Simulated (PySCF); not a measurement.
# TeCl: basis, grid and Hamiltonian, part 2 of 3

PySCF 2.14.0; each run moves one setting of the base script, with the edits that it forces.

## Step 4: X2c-svpall (core potential off, X2C on)

Variant 2 changes basis set: crenbl → x2c-svpall; core potential: on → off; spin-free X2C: off → on. The core potential changes with it: totals don't compare.

input.py

```python
from pyscf import gto, dft
from pyscf.geomopt.geometric_solver import optimize

mol = gto.M(
    atom='Te 0 0 0; Cl 0 0 2.29',
    basis='x2c-svpall',
    charge=0,
    spin=1,
    verbose=4,
)
mf = dft.UKS(mol, xc='b3pw91')
mf = mf.sfx2c1e()
mf.kernel()
g = mf.nuc_grad_method()
g.grid_response = True
mol_eq = optimize(g.as_scanner(), maxsteps=30)
print('optimised geometry (angstrom)')
print(mol_eq.tostring('raw'))
print('orbital energies (hartree):', [e[max(0, n-3):n+3].round(4) for e, n in zip(mf.mo_energy, mol.nelec)])
```

Launch:

```sh
$ python input.py
```

The log of the run:

```text
PySCF version 2.14.0

[INPUT] verbose = 4
[INPUT] num. atoms = 2
[INPUT] num. electrons = 69
[INPUT] charge = 0
[INPUT] spin (= nelec alpha-beta = 2S) = 1
[INPUT] symmetry False subgroup None
[INPUT] Mole.unit = angstrom
[INPUT] Symbol           X                Y                Z      unit          X                Y                Z       unit  Magmom
[INPUT]  1 Te     0.000000000000   0.000000000000   0.000000000000 AA    0.000000000000   0.000000000000   0.000000000000 Bohr   0.0
[INPUT]  2 Cl     0.000000000000   0.000000000000   2.290000000000 AA    0.000000000000   0.000000000000   4.327472825254 Bohr   0.0

nuclear repulsion = 204.27626832021
number of shells = 6
number of NR pGTOs = 141
number of NR cGTOs = 54
basis = x2c-svpall
ecp = {}

******** <class 'pyscf.x2c.sfx2c1e.sfX2C1eUKS'> ********
method = sfX2C1eUKS
initial guess = minao
damping factor = 0
level_shift factor = 0
DIIS = <class 'pyscf.scf.diis.CDIIS'>
diis_start_cycle = 1
diis_space = 8
diis_damp = 0
SCF conv_tol = 1e-09
SCF conv_tol_grad = None
SCF max_cycles = 50
direct_scf = True
direct_scf_tol = 1e-13
number electrons alpha = 35  beta = 34
XC library pyscf.dft.libxc version 7.0.0
    S. Lehtola, C. Steigemann, M. J.T. Oliveira, and M. A.L. Marques.,  SoftwareX 7, 1–5 (2018)
XC functionals = b3pw91
    A. D. Becke.,  J. Chem. Phys. 98, 5648 (1993)
radial grids:
    Treutler-Ahlrichs [JCP 102, 346 (1995); DOI:10.1063/1.469408] (M4) radial grids

becke partition: Becke, JCP 88, 2547 (1988); DOI:10.1063/1.454033
pruning grids: <function nwchem_prune>
grids dens level: 3
symmetrized grids: False
atomic radii adjust function: <function treutler_atomic_radii_adjust>
small_rho_cutoff = 0

******** <class 'pyscf.x2c.sfx2c1e.SpinFreeX2CHelper'> ********
approx = 1e
xuncontract = 1
Set gradient conv threshold to 3.16228e-05
tot grids = 40840
init E= -7254.69849812317
[... the frontier-level lines of each cycle are left out ...]

cycle= 1 E= -7254.70630750378  delta_E= -0.00781  |g|= 0.117  |ddm|= 1.48
cycle= 2 E= -7254.69556014113  delta_E= 0.0107  |g|= 0.17  |ddm|= 0.37
cycle= 3 E= -7254.71504829774  delta_E= -0.0195  |g|= 0.0213  |ddm|= 0.26
cycle= 4 E= -7254.71535875244  delta_E= -0.00031  |g|= 0.00389  |ddm|= 0.0417
cycle= 5 E= -7254.71537015716  delta_E= -1.14e-05  |g|= 0.00135  |ddm|= 0.0076
cycle= 6 E= -7254.71537161586  delta_E= -1.46e-06  |g|= 0.00037  |ddm|= 0.0026
cycle= 7 E= -7254.7153718054  delta_E= -1.9e-07  |g|= 5.45e-05  |ddm|= 0.00113
cycle= 8 E= -7254.71537181247  delta_E= -7.06e-09  |g|= 1.19e-05  |ddm|= 0.000251
cycle= 9 E= -7254.71537181266  delta_E= -1.94e-10  |g|= 4.14e-06  |ddm|= 3.22e-05
Extra cycle  E= -7254.71537181269  delta_E= -3e-11  |g|= 4.18e-06  |ddm|= 1.61e-05
converged SCF energy = -7254.71537181269  <S^2> = 0.75200799  2S+1 = 2.002007
Create scanner for <class 'pyscf.grad.uks.Gradients'>
Create scanner for <class 'pyscf.x2c.sfx2c1e.sfX2C1eUKS'>
input.py

Current date and time:

#|     Arguments passed to driver run_optimizer():      |#
logIni                    <dir>
maxiter                   30
----------------------------------------------------------
Custom engine selected.
Bonds will be generated from interatomic distances less than 1.20 times sum of covalent radii
6 internal coordinates being used (instead of 6 Cartesians)
Internal coordinate system (atoms numbered from 1):
Distance 1-2
Translation-X 1-2
Translation-Y 1-2
Translation-Z 1-2
Rotation-A 1-2
Rotation-B 1-2
Rotation-C 1-2
> ===== Optimization Info: ====
> Job type: Energy minimization
> Maximum number of optimization cycles: 30
> Initial / maximum trust radius (Angstrom): 0.100 / 0.300
> Convergence Criteria:
> Will converge when all 5 criteria are reached:
>  |Delta-E| < 1.00e-06
>  RMS-Grad  < 3.00e-04
>  Max-Grad  < 4.50e-04
>  RMS-Disp  < 1.20e-03
>  Max-Disp  < 1.80e-03
> === End Optimization Info ===

Geometry optimization cycle 1
Cartesian coordinates (Angstrom)
 Atom        New coordinates             dX        dY        dZ
  Te   0.000000   0.000000   0.000000    0.000000  0.000000  0.000000
  Cl   0.000000   0.000000   2.290000    0.000000  0.000000  0.000000

WARN: Mole.unit (angstrom) is changed to Bohr

New geometry
   1 Te     0.000000000000   0.000000000000   0.000000000000 AA    0.000000000000   0.000000000000   0.000000000000 Bohr
   2 Cl     0.000000000000   0.000000000000   2.290000000000 AA    0.000000000000   0.000000000000   4.327472825254 Bohr

******** <class 'pyscf.scf.hf.sfX2C1eUKS_Scanner'> ********
method = sfX2C1eUKS_Scanner
initial guess = minao
damping factor = 0
level_shift factor = 0
DIIS = <class 'pyscf.scf.diis.CDIIS'>
diis_start_cycle = 1
diis_space = 8
diis_damp = 0
SCF conv_tol = 1e-09
SCF conv_tol_grad = None
SCF max_cycles = 50
direct_scf = True
direct_scf_tol = 1e-13
number electrons alpha = 35  beta = 34
XC library pyscf.dft.libxc version 7.0.0
    S. Lehtola, C. Steigemann, M. J.T. Oliveira, and M. A.L. Marques.,  SoftwareX 7, 1–5 (2018)
XC functionals = b3pw91
    A. D. Becke.,  J. Chem. Phys. 98, 5648 (1993)
radial grids:
    Treutler-Ahlrichs [JCP 102, 346 (1995); DOI:10.1063/1.469408] (M4) radial grids

becke partition: Becke, JCP 88, 2547 (1988); DOI:10.1063/1.454033
pruning grids: <function nwchem_prune>
grids dens level: 3
symmetrized grids: False
atomic radii adjust function: <function treutler_atomic_radii_adjust>
small_rho_cutoff = 0

******** <class 'pyscf.x2c.sfx2c1e.SpinFreeX2CHelper'> ********
approx = 1e
xuncontract = 1
Set gradient conv threshold to 3.16228e-05
tot grids = 40840
init E= -7254.71537181269
cycle= 1 E= -7254.71537181266  delta_E= 2.55e-11  |g|= 6.66e-06  |ddm|= 1.66e-05
Extra cycle  E= -7254.71537181262  delta_E= 4.73e-11  |g|= 1.08e-05  |ddm|= 2.57e-05
converged SCF energy = -7254.71537181262  <S^2> = 0.7520081  2S+1 = 2.0020071

******** <class 'pyscf.grad.rhf.Gradients_Scanner'> for <class 'pyscf.scf.hf.sfX2C1eUKS_Scanner'> ********
unit = Eh/Bohr
grid_response = True
--------------- sfX2C1eUKS_Scanner gradients ---------------
         x                y                z
0 Te     0.0000000000     0.0000000000     0.0223017440
1 Cl    -0.0000000000    -0.0000000000    -0.0223017440
----------------------------------------------
cycle 1: E = -7254.71537181  dE = -7254.72  norm(grad) = 0.0315394
Step    0 : Gradient = 2.230e-02/2.230e-02 (rms/max) Energy = -7254.7153718126
Hessian Eigenvalues: 5.00000e-02 5.00000e-02 5.00000e-02 ... 5.00000e-02 5.00000e-02 1.50324e-01

Geometry optimization cycle 2
Cartesian coordinates (Angstrom)
 Atom        New coordinates             dX        dY        dZ
  Te  -0.000000  -0.000000  -0.039254   -0.000000 -0.000000 -0.039254
  Cl   0.000000   0.000000   2.329254    0.000000  0.000000  0.039254
New geometry
   1 Te    -0.000000000057  -0.000000000034  -0.039253848081 AA   -0.000000000107  -0.000000000064  -0.074179022208 Bohr
   2 Cl     0.000000000057   0.000000000034   2.329253848082 AA    0.000000000107   0.000000000064   4.401651847464 Bohr

******** <class 'pyscf.scf.hf.sfX2C1eUKS_Scanner'> ********
method = sfX2C1eUKS_Scanner
initial guess = minao
damping factor = 0
level_shift factor = 0
DIIS = <class 'pyscf.scf.diis.CDIIS'>
diis_start_cycle = 1
diis_space = 8
diis_damp = 0
SCF conv_tol = 1e-09
SCF conv_tol_grad = None
SCF max_cycles = 50
direct_scf = True
direct_scf_tol = 1e-13
number electrons alpha = 35  beta = 34
XC library pyscf.dft.libxc version 7.0.0
    S. Lehtola, C. Steigemann, M. J.T. Oliveira, and M. A.L. Marques.,  SoftwareX 7, 1–5 (2018)
XC functionals = b3pw91
    A. D. Becke.,  J. Chem. Phys. 98, 5648 (1993)
radial grids:
    Treutler-Ahlrichs [JCP 102, 346 (1995); DOI:10.1063/1.469408] (M4) radial grids

becke partition: Becke, JCP 88, 2547 (1988); DOI:10.1063/1.454033
pruning grids: <function nwchem_prune>
grids dens level: 3
symmetrized grids: False
atomic radii adjust function: <function treutler_atomic_radii_adjust>
small_rho_cutoff = 0

******** <class 'pyscf.x2c.sfx2c1e.SpinFreeX2CHelper'> ********
approx = 1e
xuncontract = 1
Set gradient conv threshold to 3.16228e-05
tot grids = 40840
init E= -7254.69745145234
cycle= 1 E= -7254.71635047336  delta_E= -0.0189  |g|= 0.0217  |ddm|= 0.0813
cycle= 2 E= -7254.71613567793  delta_E= 0.000215  |g|= 0.0278  |ddm|= 0.0721
cycle= 3 E= -7254.71669254641  delta_E= -0.000557  |g|= 0.00573  |ddm|= 0.045
cycle= 4 E= -7254.7167134118  delta_E= -2.09e-05  |g|= 0.000372  |ddm|= 0.0082
cycle= 5 E= -7254.71671356848  delta_E= -1.57e-07  |g|= 0.000129  |ddm|= 0.000994
cycle= 6 E= -7254.71671359271  delta_E= -2.42e-08  |g|= 3.61e-05  |ddm|= 0.000379
cycle= 7 E= -7254.71671359543  delta_E= -2.73e-09  |g|= 6.27e-06  |ddm|= 0.000155
cycle= 8 E= -7254.71671359554  delta_E= -1.06e-10  |g|= 2.28e-06  |ddm|= 2.78e-05
Extra cycle  E= -7254.71671359553  delta_E= 9.09e-12  |g|= 2.28e-06  |ddm|= 8.2e-06
converged SCF energy = -7254.71671359553  <S^2> = 0.75213537  2S+1 = 2.0021342

******** <class 'pyscf.grad.rhf.Gradients_Scanner'> for <class 'pyscf.scf.hf.sfX2C1eUKS_Scanner'> ********
unit = Eh/Bohr
grid_response = True
--------------- sfX2C1eUKS_Scanner gradients ---------------
         x                y                z
0 Te    -0.0000000000     0.0000000000    -0.0028236284
1 Cl     0.0000000000    -0.0000000000     0.0028236284
----------------------------------------------
cycle 2: E = -7254.7167136  dE = -0.00134178  norm(grad) = 0.00399321
Step    1 : Displace = 3.925e-02/3.925e-02 (rms/max) Trust = 1.000e-01 (=) Grad = 2.824e-03/2.824e-03 (rms/max) E (change) = -7254.7167135955 (-1.342e-03) Quality = 0.811
Hessian Eigenvalues: 5.00000e-02 5.00000e-02 5.00000e-02 ... 5.00000e-02 5.00000e-02 1.69356e-01

Geometry optimization cycle 3
Cartesian coordinates (Angstrom)
 Atom        New coordinates             dX        dY        dZ
  Te   0.000000  -0.000000  -0.034842    0.000000 -0.000000  0.004411
  Cl  -0.000000   0.000000   2.324842   -0.000000  0.000000 -0.004411
New geometry
   1 Te     0.000000000184  -0.000000000319  -0.034842439650 AA    0.000000000347  -0.000000000603  -0.065842668450 Bohr
   2 Cl    -0.000000000184   0.000000000319   2.324842439652 AA   -0.000000000347   0.000000000603   4.393315493707 Bohr

******** <class 'pyscf.scf.hf.sfX2C1eUKS_Scanner'> ********
method = sfX2C1eUKS_Scanner
initial guess = minao
damping factor = 0
level_shift factor = 0
DIIS = <class 'pyscf.scf.diis.CDIIS'>
diis_start_cycle = 1
diis_space = 8
diis_damp = 0
SCF conv_tol = 1e-09
SCF conv_tol_grad = None
SCF max_cycles = 50
direct_scf = True
direct_scf_tol = 1e-13
number electrons alpha = 35  beta = 34
XC library pyscf.dft.libxc version 7.0.0
    S. Lehtola, C. Steigemann, M. J.T. Oliveira, and M. A.L. Marques.,  SoftwareX 7, 1–5 (2018)
XC functionals = b3pw91
    A. D. Becke.,  J. Chem. Phys. 98, 5648 (1993)
radial grids:
    Treutler-Ahlrichs [JCP 102, 346 (1995); DOI:10.1063/1.469408] (M4) radial grids

becke partition: Becke, JCP 88, 2547 (1988); DOI:10.1063/1.454033
pruning grids: <function nwchem_prune>
grids dens level: 3
symmetrized grids: False
atomic radii adjust function: <function treutler_atomic_radii_adjust>
small_rho_cutoff = 0

******** <class 'pyscf.x2c.sfx2c1e.SpinFreeX2CHelper'> ********
approx = 1e
xuncontract = 1
Set gradient conv threshold to 3.16228e-05
tot grids = 40840
init E= -7254.71907737463
cycle= 1 E= -7254.71673602562  delta_E= 0.00234  |g|= 0.00246  |ddm|= 0.0088
cycle= 2 E= -7254.71673367169  delta_E= 2.35e-06  |g|= 0.00306  |ddm|= 0.00798
cycle= 3 E= -7254.71674035126  delta_E= -6.68e-06  |g|= 0.000624  |ddm|= 0.00494
cycle= 4 E= -7254.71674059988  delta_E= -2.49e-07  |g|= 4.04e-05  |ddm|= 0.000904
cycle= 5 E= -7254.71674060179  delta_E= -1.91e-09  |g|= 1.35e-05  |ddm|= 0.000107
cycle= 6 E= -7254.71674060205  delta_E= -2.59e-10  |g|= 3.86e-06  |ddm|= 4e-05
Extra cycle  E= -7254.71674060208  delta_E= -2.55e-11  |g|= 3.29e-06  |ddm|= 1.32e-05
converged SCF energy = -7254.71674060208  <S^2> = 0.75211721  2S+1 = 2.0021161

******** <class 'pyscf.grad.rhf.Gradients_Scanner'> for <class 'pyscf.scf.hf.sfX2C1eUKS_Scanner'> ********
unit = Eh/Bohr
grid_response = True
--------------- sfX2C1eUKS_Scanner gradients ---------------
         x                y                z
0 Te     0.0000000000     0.0000000000    -0.0004001115
1 Cl    -0.0000000000    -0.0000000000     0.0004001115
----------------------------------------------
cycle 3: E = -7254.7167406  dE = -2.70065e-05  norm(grad) = 0.000565843
Step    2 : Displace = 4.411e-03/4.411e-03 (rms/max) Trust = 1.414e-01 (+) Grad = 4.001e-04/4.001e-04 (rms/max) E (change) = -7254.7167406021 (-2.701e-05) Quality = 1.147
Hessian Eigenvalues: 5.00000e-02 5.00000e-02 5.00000e-02 ... 5.00000e-02 5.00000e-02 1.45358e-01

Geometry optimization cycle 4
Cartesian coordinates (Angstrom)
 Atom        New coordinates             dX        dY        dZ
  Te   0.000000  -0.000000  -0.034114   -0.000000 -0.000000  0.000728
  Cl  -0.000000   0.000000   2.324114    0.000000  0.000000 -0.000728
New geometry
   1 Te     0.000000000130  -0.000000000412  -0.034114136367 AA    0.000000000246  -0.000000000778  -0.064466374710 Bohr
   2 Cl    -0.000000000130   0.000000000412   2.324114136368 AA   -0.000000000246   0.000000000778   4.391939199966 Bohr

******** <class 'pyscf.scf.hf.sfX2C1eUKS_Scanner'> ********
method = sfX2C1eUKS_Scanner
initial guess = minao
damping factor = 0
level_shift factor = 0
DIIS = <class 'pyscf.scf.diis.CDIIS'>
diis_start_cycle = 1
diis_space = 8
diis_damp = 0
SCF conv_tol = 1e-09
SCF conv_tol_grad = None
SCF max_cycles = 50
direct_scf = True
direct_scf_tol = 1e-13
number electrons alpha = 35  beta = 34
XC library pyscf.dft.libxc version 7.0.0
    S. Lehtola, C. Steigemann, M. J.T. Oliveira, and M. A.L. Marques.,  SoftwareX 7, 1–5 (2018)
XC functionals = b3pw91
    A. D. Becke.,  J. Chem. Phys. 98, 5648 (1993)
radial grids:
    Treutler-Ahlrichs [JCP 102, 346 (1995); DOI:10.1063/1.469408] (M4) radial grids

becke partition: Becke, JCP 88, 2547 (1988); DOI:10.1063/1.454033
pruning grids: <function nwchem_prune>
grids dens level: 3
symmetrized grids: False
atomic radii adjust function: <function treutler_atomic_radii_adjust>
small_rho_cutoff = 0

******** <class 'pyscf.x2c.sfx2c1e.SpinFreeX2CHelper'> ********
approx = 1e
xuncontract = 1
Set gradient conv threshold to 3.16228e-05
tot grids = 40840
init E= -7254.71712554755
cycle= 1 E= -7254.7167410153  delta_E= 0.000385  |g|= 0.000408  |ddm|= 0.00146
cycle= 2 E= -7254.71674094782  delta_E= 6.75e-08  |g|= 0.000512  |ddm|= 0.00133
cycle= 3 E= -7254.71674113473  delta_E= -1.87e-07  |g|= 0.000103  |ddm|= 0.000824
cycle= 4 E= -7254.7167411415  delta_E= -6.77e-09  |g|= 6.67e-06  |ddm|= 0.000149
cycle= 5 E= -7254.71674114157  delta_E= -6.18e-11  |g|= 2.29e-06  |ddm|= 1.79e-05
Extra cycle  E= -7254.71674114157  delta_E=    0  |g|= 2.75e-06  |ddm|= 9.46e-06
converged SCF energy = -7254.71674114157  <S^2> = 0.75211412  2S+1 = 2.002113

******** <class 'pyscf.grad.rhf.Gradients_Scanner'> for <class 'pyscf.scf.hf.sfX2C1eUKS_Scanner'> ********
unit = Eh/Bohr
grid_response = True
--------------- sfX2C1eUKS_Scanner gradients ---------------
         x                y                z
0 Te    -0.0000000000    -0.0000000000     0.0000089476
1 Cl     0.0000000000     0.0000000000    -0.0000089476
----------------------------------------------
cycle 4: E = -7254.71674114  dE = -5.39487e-07  norm(grad) = 1.26538e-05
Step    3 : Displace = 7.283e-04/7.283e-04 (rms/max) Trust = 2.000e-01 (+) Grad = 8.948e-06/8.948e-06 (rms/max) E (change) = -7254.7167411416 (-5.395e-07) Quality = 0.980
Hessian Eigenvalues: 5.00000e-02 5.00000e-02 5.00000e-02 ... 5.00000e-02 5.00000e-02 1.45358e-01
Converged! =D

    #| If this code has benefited your research, please support us by citing: |#
    #| Wang, L.-P.; Song, C.C. (2016) "Geometry optimization made simple with |#
    #| translation and rotation coordinates", J. Chem, Phys. 144, 214108.     |#
    #|                                     |#
optimised geometry (angstrom)
Te          0.00000000       -0.00000000       -0.03411414
Cl         -0.00000000        0.00000000        2.32411414
orbital energies (hartree): [array([-0.3534, -0.264 , -0.2311, -0.0891,  0.1646,  0.2721]), array([-0.3508, -0.3469, -0.2209, -0.1634, -0.0781,  0.1809])]
```

It took 31 s on 1 thread, shared host.

Outcome: at the starting geometry E(SCF) = -7254.715372 Eh, 9 cycles, ⟨S²⟩ = 0.752, optimised bond 2.358 Å in 4 steps; the optimisation lowers the energy by 0.037 eV.

Step by step:

| step | energy from step 1 (hartree) |
| --- | --- |
| 1 | 0.000000 |
| 2 | -0.001342 |
| 3 | -0.001369 |
| 4 | -0.001369 |

The bond:

| bond | before (Å) | after (Å) | change (Å) |
| --- | --- | --- | --- |
| Te1–Cl2 | 2.290 | 2.358 | +0.068 |

(Part 2 of 3 ends here.)
